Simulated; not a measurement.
# CClF3: one candidate structure, part 2 of 4

Aim: relax CClF3 from this start, structure listed in a database for this formula (Cmc2_1, No. 36), and see where it ends.

DFT PBE, scalar-relativistic, plane waves, PAW. The steps go on from the part before.

## 3. A loose first relaxation

input.yaml reads:

```yaml
crystal:
  lattice:
    - [3.58600805, -4.77626321, 0.0]
    - [3.58600805, 4.77626321, 0.0]
    - [0.0, 0.0, 4.67918979]
  atoms:
    - { symbol: C, position: [0.31036612, 0.68963388, 0.99864461] }
    - { symbol: C, position: [0.68963388, 0.31036612, 0.49864461] }
    - { symbol: Cl, position: [0.13393378, 0.86606622, 0.90374359] }
    - { symbol: Cl, position: [0.86606622, 0.13393378, 0.40374359] }
    - { symbol: F, position: [0.3254188, 0.6745812, 0.28370985] }
    - { symbol: F, position: [0.6745812, 0.3254188, 0.78370985] }
    - { symbol: F, position: [0.5265447, 0.77641498, 0.89420098] }
    - { symbol: F, position: [0.4734553, 0.22358502, 0.39420098] }
    - { symbol: F, position: [0.22358502, 0.4734553, 0.89420098] }
    - { symbol: F, position: [0.77641498, 0.5265447, 0.39420098] }
basis:
  ecutwfc: 420
kpoints:
  mp_grid: { grid: [4, 4, 4] }
hamiltonian:
  xc: pbe
scf:
  occupations: { method: gaussian, width: 0.1 }
  lower_state_search: "off"
output:
  forces: true
  stress: true
  eigenvalues: true
relax:
  adjacent_minimum: "off"
  f_tol: 0.04
  max_steps: 70
  cell: { stress_tol: 0.4 }
```

Run with:

```sh
$ dft run input.yaml --threads 1 --pin off --max-ram 2560MiB --backend cpu --events-out ev --progress --plain --runs-dir out
```

Log:

```text
Warning: RAYON_NUM_THREADS=1 ignored (pool sized by the plan → 1); use --threads N
Engine: dft, aarch64-unknown-linux-gnu
Pseudopotentials: kind: paw
Pseudopotential: C, paw, valence charge 4, recommended cutoff 420 eV (normal), C.paw
Pseudopotential: Cl, paw, valence charge 7, recommended cutoff 420 eV (normal), Cl.paw
Pseudopotential: F, paw, valence charge 7, recommended cutoff 420 eV (normal), F.paw
Functional definition: PBE
  parameter kappa = 0.804
  parameter beta = 0.06672455060314922
  exchange = pbe_x(kappa = kappa, mu = beta*pi^2/3)
  correlation = pbe_c(beta = beta)
Crystal: 10 atoms, lattice volume = 160.288 Å³
Basis set: ecut = 420 eV, 3111 PW (Γ), exchange–correlation on 80×80×64 points (8 copies of the dense FFT grid, shifted against one another)
Bands: 42, of which v1, the nominal top of the filled ones, is band 32 counted from 1 (31 counted from 0)
Symmetry: 4 space group operations
Space group: Cmc21 (ITA 36), of the structure as read, at distance tolerance 5.4e-5 Å
k-points: 21 of 64 (time reversal used)
Non-local potential: C, projectors of the file, l = 0: 2, l = 1: 2, l = 2: 1
Non-local potential: Cl, projectors of the file, l = 0: 2, l = 1: 2, l = 2: 2
Non-local potential: F, projectors of the file, l = 0: 2, l = 1: 2, l = 2: 1
PAW form: soft (Blöchl's): semilocal exchange-correlation on the pseudo side does not see the compensation charge
PAW one-centre angular grid: C, 110 points (default); XC on 64 Gauss nodes
PAW one-centre angular grid: Cl, 110 points (default); XC on 64 Gauss nodes
PAW one-centre angular grid: F, 110 points (default); XC on 64 Gauss nodes
Initial density: superposition of atomic densities (neutral atoms: chi_scale 0, normalization atom), corrected by the library's trained network
Initial wavefunctions: pseudopotential atomic-orbital guess
Functional: x = pbe(κ = 0.804, μ = 0.2195149727645171), c = pbe(β = 0.06672455060314922)
SCF iter   1: F=—  HF=-7508.613756 eV  |F-HF|=—  |Δ(HF+E_count)|=         —  Δρ=3.38e-3  dr2=2.14e-2  ethr=1.77e-3  ⟨swp⟩=6.1  Hψ=3844  notcnv=0
preconditioner: auto → Resta (q_TF=auto, 2.341 Å⁻¹)  ε∞=2.7  [insulator: Δε(μ)=6.752 eV  Ē_g=18.006 eV  σ=0.100 eV  W_gap=1.00  n_scr=34 (ndim 8)  ℏωp=23.5 eV  f_vac=0.204  D(μ)=0.00/eV (n_scr^D=0)  ε∞_Penn≈2.7]
SCF iter   2: F=—  HF=-7508.609645 eV  |F-HF|=—  |Δ(HF+E_count)|=   4.11e-3  Δρ=1.70e-3  dr2=4.07e-3  ethr=3.35e-5  ⟨swp⟩=2.0  Hψ=1593  notcnv=0  defer=1
SCF iter   3: F=—  HF=-7508.609444 eV  |F-HF|=—  |Δ(HF+E_count)|=   2.01e-4  Δρ=4.67e-4  dr2=5.05e-4  ethr=6.36e-6  ⟨swp⟩=3.0  Hψ=1371  notcnv=0  defer=1
SCF iter   4: F=—  HF=-7508.609447 eV  |F-HF|=—  |Δ(HF+E_count)|=   2.27e-6  Δρ=1.63e-4  dr2=4.55e-5  ethr=7.89e-7  ⟨swp⟩=2.7  Hψ=1220  notcnv=0  defer=1
SCF iter   5: F=—  HF=-7508.609408 eV  |F-HF|=—  |Δ(HF+E_count)|=   3.83e-5  Δρ=8.20e-5  dr2=6.57e-6  ethr=7.11e-8  ⟨swp⟩=2.0  Hψ=1340  notcnv=0  defer=1
SCF iter   6: F=—  HF=-7508.609408 eV  |F-HF|=—  |Δ(HF+E_count)|=   2.58e-7  Δρ=2.73e-5  dr2=7.91e-7  ethr=1.03e-8  ⟨swp⟩=2.0  Hψ=1420  notcnv=0  defer=1
SCF iter   7: F=-7508.609409 eV  HF=-7508.609409 eV  |F-HF|=3.89e-8  |Δ(HF+E_count)|=   3.29e-7  Δρ=4.93e-6  dr2=3.54e-8  ethr=1.56e-10  ⟨swp⟩=9.0  Hψ=4361  notcnv=0
SCF 1 converged in 7 iterations: F = -7508.609409 eV  dr2 = 3.54e-8
relax step   1: F+E_penalty+E_count = -7508.60940855 eV  Δ(F+E_penalty+E_count) = +0.000e0 eV  max|allowed force component| = 4.629e-1 eV/Å  Δτ_max = 0.0000 Å  P = +2.054 GPa  Ω = 160.288 Å³  (7 SCF iters, dr2 threshold 1.00e-7 eV, accepted)
Crystal: 10 atoms, lattice volume = 184.364 Å³
Basis set: ecut = 420 eV, 3629 PW (Γ), exchange–correlation on 80×80×64 points (8 copies of the dense FFT grid, shifted against one another)
Initial density: handed on by an earlier stage of this run
Initial wavefunctions: those handed on with the density
iter 1 solved again at ethr=4.42e-4 eV; its pass at ethr=3.10e-3 eV (dr2=2.83e-1 eV) is discarded
SCF iter   1: F=—  HF=-7508.603024 eV  |F-HF|=—  |Δ(HF+E_count)|=         —  Δρ=2.54e-2  dr2=2.85e-1  ethr=4.42e-4  ⟨swp⟩=1.0  Hψ=4811  notcnv=0
preconditioner: auto → Resta (q_TF=auto, 2.287 Å⁻¹)  ε∞=2.5  [insulator: Δε(μ)=6.599 eV  Ē_g=17.883 eV  σ=0.100 eV  W_gap=1.00  n_scr=34 (ndim 8)  ℏωp=21.9 eV  f_vac=0.336  D(μ)=0.00/eV (n_scr^D=0)  ε∞_Penn≈2.5]
SCF iter   2: F=—  HF=-7508.566620 eV  |F-HF|=—  |Δ(HF+E_count)|=   3.64e-2  Δρ=1.14e-2  dr2=4.28e-2  ethr=4.42e-4  ⟨swp⟩=2.0  Hψ=1174  notcnv=0
SCF iter   3: F=—  HF=-7508.571049 eV  |F-HF|=—  |Δ(HF+E_count)|=   4.43e-3  Δρ=2.59e-3  dr2=3.67e-3  ethr=6.68e-5  ⟨swp⟩=2.0  Hψ=1580  notcnv=0  defer=1
SCF iter   4: F=—  HF=-7508.571732 eV  |F-HF|=—  |Δ(HF+E_count)|=   6.83e-4  Δρ=3.81e-4  dr2=1.91e-4  ethr=5.74e-6  ⟨swp⟩=3.0  Hψ=1359  notcnv=0  defer=1
SCF iter   5: F=—  HF=-7508.572226 eV  |F-HF|=—  |Δ(HF+E_count)|=   4.94e-4  Δρ=2.32e-4  dr2=5.95e-5  ethr=2.98e-7  ⟨swp⟩=2.1  Hψ=1450  notcnv=0  defer=1
SCF iter   6: F=—  HF=-7508.572221 eV  |F-HF|=—  |Δ(HF+E_count)|=   4.78e-6  Δρ=6.38e-5  dr2=4.42e-6  ethr=9.30e-8  ⟨swp⟩=2.0  Hψ=1346  notcnv=0  defer=1
SCF iter   7: F=-7508.572224 eV  HF=-7508.572224 eV  |F-HF|=1.25e-7  |Δ(HF+E_count)|=   3.14e-6  Δρ=1.09e-5  dr2=2.12e-7  ethr=1.56e-9  ⟨swp⟩=10.3  Hψ=4092  notcnv=0
SCF 2 converged in 7 iterations: F = -7508.572224 eV  dr2 = 2.12e-7
relax step   2: F+E_penalty+E_count = -7508.57222431 eV  Δ(F+E_penalty+E_count) = +3.718e-2 eV  max|allowed force component| = 4.510e-1 eV/Å  Δτ_max = 0.0906 Å  P = -0.178 GPa  Ω = 184.364 Å³  energy of the carried Pulay correction = -7.261e-2 eV  (7 SCF iters, dr2 threshold 1.00e-6 eV, accepted)
Crystal: 10 atoms, lattice volume = 173.795 Å³
Basis set: ecut = 420 eV, 3373 PW (Γ), exchange–correlation on 80×80×64 points (8 copies of the dense FFT grid, shifted against one another)
iter 1 solved again at ethr=1.99e-4 eV; its pass at ethr=3.10e-3 eV (dr2=1.27e-1 eV) is discarded
SCF iter   1: F=—  HF=-7508.661000 eV  |F-HF|=—  |Δ(HF+E_count)|=         —  Δρ=1.38e-2  dr2=1.26e-1  ethr=1.99e-4  ⟨swp⟩=1.3  Hψ=4303  notcnv=0
preconditioner: auto → Resta (q_TF=auto, 2.310 Å⁻¹)  ε∞=2.6  [insulator: Δε(μ)=6.681 eV  Ē_g=17.856 eV  σ=0.100 eV  W_gap=1.00  n_scr=34 (ndim 8)  ℏωp=22.5 eV  f_vac=0.272  D(μ)=0.00/eV (n_scr^D=0)  ε∞_Penn≈2.6]
SCF iter   2: F=—  HF=-7508.640151 eV  |F-HF|=—  |Δ(HF+E_count)|=   2.08e-2  Δρ=6.14e-3  dr2=1.28e-2  ethr=1.97e-4  ⟨swp⟩=2.0  Hψ=1135  notcnv=0
SCF iter   3: F=—  HF=-7508.641630 eV  |F-HF|=—  |Δ(HF+E_count)|=   1.48e-3  Δρ=1.86e-3  dr2=1.51e-3  ethr=1.99e-5  ⟨swp⟩=2.6  Hψ=1355  notcnv=0
SCF iter   4: F=—  HF=-7508.642010 eV  |F-HF|=—  |Δ(HF+E_count)|=   3.80e-4  Δρ=4.50e-4  dr2=2.03e-4  ethr=2.36e-6  ⟨swp⟩=2.9  Hψ=1747  notcnv=0
SCF iter   5: F=—  HF=-7508.642382 eV  |F-HF|=—  |Δ(HF+E_count)|=   3.72e-4  Δρ=1.10e-4  dr2=1.52e-5  ethr=3.17e-7  ⟨swp⟩=2.0  Hψ=1327  notcnv=0
SCF iter   6: F=—  HF=-7508.642389 eV  |F-HF|=—  |Δ(HF+E_count)|=   7.19e-6  Δρ=3.29e-5  dr2=1.71e-6  ethr=2.37e-8  ⟨swp⟩=3.0  Hψ=1577  notcnv=0
SCF iter   7: F=-7508.642391 eV  HF=-7508.642391 eV  |F-HF|=2.88e-8  |Δ(HF+E_count)|=   1.75e-6  Δρ=1.01e-5  dr2=1.29e-7  ethr=1.56e-9  ⟨swp⟩=7.7  Hψ=3827  notcnv=0
SCF 3 converged in 7 iterations: F = -7508.642391 eV  dr2 = 1.29e-7
relax step   3: F+E_penalty+E_count = -7508.64239091 eV  Δ(F+E_penalty+E_count) = -7.017e-2 eV  max|allowed force component| = 3.305e-1 eV/Å  Δτ_max = 0.0817 Å  P = +0.247 GPa  Ω = 173.795 Å³  energy of the carried Pulay correction = -4.202e-2 eV  (7 SCF iters, dr2 threshold 1.00e-6 eV, accepted)
[... from here on, the SCF cycles and remarks between the steps are left out ...]
relax step   4: F+E_penalty+E_count = -7508.64346548 eV  Δ(F+E_penalty+E_count) = -1.075e-3 eV  max|allowed force component| = 2.163e-1 eV/Å  Δτ_max = 0.0239 Å  P = +0.077 GPa  Ω = 174.552 Å³  energy of the carried Pulay correction = -4.427e-2 eV  (6 SCF iters, dr2 threshold 1.00e-6 eV, accepted)
relax step   5: F+E_penalty+E_count = -7508.64288868 eV  Δ(F+E_penalty+E_count) = +5.768e-4 eV  max|allowed force component| = 2.172e-1 eV/Å  Δτ_max = 0.0194 Å  P = +0.171 GPa  Ω = 174.776 Å³  energy of the carried Pulay correction = -4.494e-2 eV  (6 SCF iters, dr2 threshold 1.00e-6 eV, accepted)
relax step   6: F+E_penalty+E_count = -7508.64417641 eV  Δ(F+E_penalty+E_count) = -1.288e-3 eV  max|allowed force component| = 5.789e-3 eV/Å  Δτ_max = 0.0067 Å  P = -0.027 GPa  Ω = 174.934 Å³  energy of the carried Pulay correction = -4.541e-2 eV  (5 SCF iters, dr2 threshold 1.00e-6 eV, accepted)
relax step   7: F+E_penalty+E_count = -7508.72215456 eV  Δ(F+E_penalty+E_count) = -7.798e-2 eV  max|allowed force component| = 1.177e-2 eV/Å  Δτ_max = 0.0000 Å  P = +0.752 GPa  Ω = 174.934 Å³  stress off target by 7.62e-1 GPa  SCF on the basis re-selected at this cell (its energy is not comparable with the rows above)  (6 SCF iters)
relax step   8: F+E_penalty+E_count = -7508.72433021 eV  Δ(F+E_penalty+E_count) = -2.176e-3 eV  max|allowed force component| = 3.809e-2 eV/Å  Δτ_max = 0.0334 Å  P = +0.433 GPa  Ω = 182.423 Å³  energy of the carried Pulay correction = -2.629e-2 eV  (6 SCF iters, dr2 threshold 1.00e-6 eV, accepted)
relax step   9: F+E_penalty+E_count = -7508.65522474 eV  Δ(F+E_penalty+E_count) = +6.911e-2 eV  max|allowed force component| = 3.506e-1 eV/Å  Δτ_max = 0.0296 Å  P = -0.771 GPa  Ω = 195.331 Å³  energy of the carried Pulay correction = -9.368e-2 eV  (7 SCF iters, dr2 threshold 6.30e-7 eV, rejected (line search))
relax step  10: F+E_penalty+E_count = -7508.69971584 eV  Δ(F+E_penalty+E_count) = +2.461e-2 eV  max|allowed force component| = 2.545e-2 eV/Å  Δτ_max = 0.0251 Å  P = +0.196 GPa  Ω = 190.629 Å³  energy of the carried Pulay correction = -6.579e-2 eV  (7 SCF iters, accepted)
relax step  11: F+E_penalty+E_count = -7508.77663007 eV  Δ(F+E_penalty+E_count) = -7.691e-2 eV  max|allowed force component| = 2.672e-2 eV/Å  Δτ_max = 0.0000 Å  P = +0.432 GPa  Ω = 190.629 Å³  stress off target by 4.44e-1 GPa  SCF on the basis re-selected at this cell (its energy is not comparable with the rows above)  (6 SCF iters)
relax step  12: F+E_penalty+E_count = -7508.75885499 eV  Δ(F+E_penalty+E_count) = +1.778e-2 eV  max|allowed force component| = 3.167e-2 eV/Å  Δτ_max = 0.0310 Å  P = +0.136 GPa  Ω = 200.261 Å³  energy of the carried Pulay correction = -3.287e-2 eV  (7 SCF iters, dr2 threshold 4.92e-7 eV, accepted)
relax step  13: F+E_penalty+E_count = -7508.72819175 eV  Δ(F+E_penalty+E_count) = +3.066e-2 eV  max|allowed force component| = 3.360e-2 eV/Å  Δτ_max = 0.0209 Å  P = +0.098 GPa  Ω = 207.237 Å³  energy of the carried Pulay correction = -6.666e-2 eV  (8 SCF iters, accepted)
iter 1 solved again at ethr=7.00e-7 eV; its pass at ethr=3.10e-3 eV (dr2=4.48e-4 eV) is discarded
SCF iter   1: F=—  HF=-7508.791017 eV  |F-HF|=—  |Δ(HF+E_count)|=         —  Δρ=9.62e-4  dr2=2.61e-4  ethr=7.00e-7  ⟨swp⟩=3.0  Hψ=5703  notcnv=0
preconditioner: auto → Resta (q_TF=auto, 2.243 Å⁻¹)  ε∞=2.4  [insulator: Δε(μ)=6.481 eV  Ē_g=17.624 eV  σ=0.100 eV  W_gap=1.00  n_scr=34 (ndim 8)  ℏωp=20.6 eV  f_vac=0.380  D(μ)=0.00/eV (n_scr^D=0)  ε∞_Penn≈2.4]
SCF iter   2: F=—  HF=-7508.797719 eV  |F-HF|=—  |Δ(HF+E_count)|=   6.70e-3  Δρ=4.14e-4  dr2=5.63e-5  ethr=4.08e-7  ⟨swp⟩=2.0  Hψ=1552  notcnv=0
SCF iter   3: F=—  HF=-7508.800653 eV  |F-HF|=—  |Δ(HF+E_count)|=   2.93e-3  Δρ=1.53e-4  dr2=6.28e-6  ethr=8.80e-8  ⟨swp⟩=2.0  Hψ=1386  notcnv=0
SCF iter   4: F=—  HF=-7508.801033 eV  |F-HF|=—  |Δ(HF+E_count)|=   3.80e-4  Δρ=1.48e-5  dr2=2.24e-7  ethr=9.81e-9  ⟨swp⟩=2.0  Hψ=1554  notcnv=0
SCF iter   5: F=—  HF=-7508.801035 eV  |F-HF|=—  |Δ(HF+E_count)|=   1.26e-6  Δρ=2.94e-6  dr2=1.03e-8  ethr=3.50e-10  ⟨swp⟩=2.0  Hψ=1412  notcnv=0
SCF iter   6: F=-7508.801035 eV  HF=-7508.801035 eV  |F-HF|=2.26e-9  |Δ(HF+E_count)|=   1.61e-8  Δρ=7.73e-7  dr2=6.24e-10  ethr=1.00e-11  ⟨swp⟩=6.8  Hψ=3622  notcnv=0
SCF 14 converged in 6 iterations: F = -7508.801035 eV  dr2 = 6.24e-10
relax step  14: F+E_penalty+E_count = -7508.80103472 eV  Δ(F+E_penalty+E_count) = -7.284e-2 eV  max|allowed force component| = 3.486e-2 eV/Å  Δτ_max = 0.0000 Å  P = +0.219 GPa  Ω = 207.237 Å³  stress off target by 2.33e-1 GPa  SCF on the basis re-selected at this cell (its energy is not comparable with the rows above)  (6 SCF iters)
basis re-selected at this cell: Δ(F+E_penalty+E_count) = -7.284e-2 eV, ΔP = +0.122 GPa vs the last step (what re-selecting the basis moved, of the pressure what is left beyond the Pulay correction that the steps carried, after the strain that the cell walked since its last selection, with what the two solves' SCF thresholds leave and, on support functions, any second-order correction that the steps lacked; it is no measure of the basis error at this ecutwfc). This SCF's stress stands 2.33e-1 GPa from its target on what of the cell is left free (relax.cell.stress_tol is 4.00e-1 GPa) and its largest allowed force component is 3.49e-2 eV/Å (relax.f_tol is 4.00e-2 eV/Å): within both
SCF converged after 6 iterations
Free energy (F): -7508.801035 eV
Harris-Foulkes:  -7508.801035 eV  (|F-HF|=2.26e-9)
Internal energy: -7508.801035 eV  (E = F + TS)
E sigma→0 (E₀):  -7508.801035 eV
Fermi energy:    0.692431 eV
--- Per-component energies (eV) ---
  E_band       = -694.569906
  E_kinetic    = 1729.189204
  E_local      = -6783.042525  (includes V_loc(G=0)·N_el)
  E_nonlocal   = 547.845798
  E_hartree    = 2589.186153
  E_xc         = -780.617225
  E_vxc        = -965.717913  (∫ρ·V_xc dr)
  E_paw        = -2718.291557  (= ΣΔE_a)
  E_vpaw       = -401.228884  (= ΣTr[D̂ρ^β])
  E_aug_tail   = 0.012486  (compensation charges beyond the density's cutoff)
  E_ewald      = -2093.083369
  E_smearing   = -0.000000  (= −TS)
  E_closure    = -0.000000  (closes the sum)
  Σ components = -7508.801035   (vs F -7508.801035, Δ=0.00e0)
--- Forces (eV/Å), atoms counted from 1 ---
  atom   1  C     -0.00000000    -0.00140926     0.00270999
  atom   2  C      0.00000000     0.00140926     0.00270999
  atom   3  Cl    -0.00000000     0.03486145    -0.00794234
  atom   4  Cl    -0.00000000    -0.03486145    -0.00794234
  atom   5  F      0.00000000    -0.00473582     0.02643371
  atom   6  F      0.00000000     0.00473582     0.02643371
  atom   7  F      0.02319035    -0.01417615    -0.01060297
  atom   8  F     -0.02319035     0.01417615    -0.01060297
  atom   9  F     -0.02319035    -0.01417615    -0.01060297
  atom  10  F      0.02319035     0.01417615    -0.01060297
  max |Σ_I F_I| component: 9.15e-6 eV/Å
--- Stress (GPa, compression-positive) ---
        0.217992       0.000000       0.000000
        0.000000       0.233097       0.000000
        0.000000       0.000000       0.206982
  P = ⅓ Tr σ = 0.2194 GPa (2.194 kbar)
--- Band table (eV; the first three rows and the last of 21) ---
  k-point 0: bands = ["-28.1448", "-28.1220", "-25.7967", "-25.7878", "-25.7867", "-25.7791", "-16.6438", "-16.6124", "-12.0792", "-11.9527", "-9.7251", "-9.7009", "-9.6946", "-9.6401", "-8.8632", "-8.6684", "-6.1383", "-6.1221", "-6.0160", "-5.9855", "-5.4316", "-5.2713", "-5.1430", "-5.1153", "-4.6742", "-4.5828", "-4.5090", "-4.3776", "-2.8068", "-2.7204", "-2.5929", "-2.5597", "3.9360", "4.3592", "4.9190", "6.5347", "6.9094", "7.2782", "7.6885", "8.1748", "8.8464", "8.8621"]
  k-point 1: bands = ["-28.1385", "-28.1223", "-25.7997", "-25.7875", "-25.7871", "-25.7867", "-16.6401", "-16.6180", "-12.0453", "-11.9537", "-9.6924", "-9.6868", "-9.6680", "-9.6542", "-8.8336", "-8.6976", "-6.1451", "-6.1387", "-6.0652", "-6.0482", "-5.3587", "-5.3215", "-5.2211", "-5.1458", "-4.6317", "-4.5438", "-4.4954", "-4.4161", "-2.7886", "-2.7004", "-2.6214", "-2.6111", "4.0722", "4.3419", "5.3392", "6.5434", "6.8746", "7.0614", "7.5304", "8.2262", "8.6666", "9.1392"]
  k-point 2: bands = ["-28.1273", "-28.1273", "-25.7989", "-25.7989", "-25.7870", "-25.7870", "-16.6301", "-16.6301", "-11.9834", "-11.9834", "-9.6793", "-9.6793", "-9.6404", "-9.6404", "-8.7650", "-8.7650", "-6.1342", "-6.1342", "-6.1300", "-6.1300", "-5.3394", "-5.3394", "-5.2342", "-5.2342", "-4.5195", "-4.5195", "-4.4935", "-4.4935", "-2.7241", "-2.7241", "-2.6549", "-2.6549", "4.2423", "4.2423", "6.4197", "6.4197", "6.7022", "6.7022", "7.4290", "7.4290", "9.0307", "9.0307"]
  k-point 20: bands = ["-28.1272", "-28.1272", "-25.7989", "-25.7989", "-25.7871", "-25.7871", "-16.6385", "-16.6385", "-11.9545", "-11.9545", "-9.6716", "-9.6716", "-9.6405", "-9.6405", "-8.7596", "-8.7596", "-6.1438", "-6.1438", "-6.1154", "-6.1154", "-5.3303", "-5.3303", "-5.2416", "-5.2416", "-4.5984", "-4.5984", "-4.4944", "-4.4944", "-2.7316", "-2.7316", "-2.7221", "-2.7221", "4.3988", "4.3988", "6.8409", "6.8409", "7.5213", "7.5213", "7.8284", "7.8284", "8.2515", "8.2515"]
--- Relaxed structure (11 steps of the walk, 10 accepted, 3 SCFs on fresh bases) ---
  F+E_penalty+E_count = -7508.80103472 eV   max|allowed force component| = 3.486e-2 eV/Å   (the final SCF, on the basis selected at the relaxed cell)
  cell:  # Å, volume = 207.2365 Å³
    - [3.948980439280547, -5.101833663645039, -4.4359278716712746e-17]
    - [3.948980439280547, 5.101833663645039, 4.435927871671277e-17]
    - [1.3126778183439125e-32, 4.345771473155616e-17, 5.143100865810036]
  atoms:
    - { symbol: C, position: [0.3070506762317595, 0.6929493237682405, 0.9985825663014226] }
    - { symbol: C, position: [0.6929493237682405, 0.3070506762317595, 0.4985825663014226] }
    - { symbol: Cl, position: [0.13873195635221242, 0.8612680436477875, 0.9145831104533212] }
    - { symbol: Cl, position: [0.8612680436477875, 0.13873195635221242, 0.4145831104533212] }
    - { symbol: F, position: [0.32121216517349915, 0.6787878348265008, 0.25753867660097185] }
    - { symbol: F, position: [0.6787878348265008, 0.32121216517349915, 0.7575386766009718] }
    - { symbol: F, position: [0.5039821969927752, 0.7716054245483893, 0.901897828322142] }
    - { symbol: F, position: [0.49601780300722453, 0.22839457545161038, 0.40189782832214216] }
    - { symbol: F, position: [0.22839457545161038, 0.49601780300722453, 0.901897828322142] }
    - { symbol: F, position: [0.7716054245483893, 0.5039821969927752, 0.40189782832214216] }
```

It took 3.6 min on 1 thread of Arm Neoverse V1, shared host; peak memory 0.46 GiB.

Step by step:

```csv
step,energy from step 1 (eV/cell),largest force component (eV/Å),pressure (GPa),volume (Å³)
1,0.0000,0.4629,2.05,160.29
2,0.0372,0.4510,-0.18,184.36
3,-0.0330,0.3305,0.25,173.79
4,-0.0341,0.2163,0.08,174.55
5,-0.0335,0.2172,0.17,174.78
6,-0.0348,0.0058,-0.03,174.93
7,-0.1127,0.0118,0.75,174.93
8,-0.1149,0.0381,0.43,182.42
9,-0.0458,0.3506,-0.77,195.33
10,-0.0903,0.0255,0.20,190.63
11,-0.1672,0.0267,0.43,190.63
12,-0.1494,0.0317,0.14,200.26
13,-0.1188,0.0336,0.10,207.24
14,-0.1916,0.0349,0.22,207.24
```

Step 1 is the start. Steps 7, 11, 14 each repeat the geometry before them on a plane-wave basis chosen anew, so the energy can jump there without any move. Step 9 was tried and not accepted. The walk judges its steps with a correction for the finite basis (Pulay term) that this column leaves out, so accepted steps can climb here and lower ones be refused.

Lengths and angles in the start's conventional setting:

|  | before | after | change |
| --- | --- | --- | --- |
| a (Å) | 7.172 | 7.898 | +10.1 % |
| b (Å) | 9.553 | 10.204 | +6.8 % |
| c (Å) | 4.679 | 5.143 | +9.9 % |
| volume (Å³/atom) | 16.03 | 20.72 | +29.3 % |
| shortest distance (Å) | 1.342 | 1.340 | -0.1 % |
| space group (0.01 Å) | Cmc2_1 | Cmc2_1 | same |

The end holds layers, chains or molecules that no bond joins, and this functional has no dispersion term, so the space between them comes out too large.

The run keeps the 4 symmetry operations of the start, so it could not have lowered the symmetry.

[end of part 2 of 4]
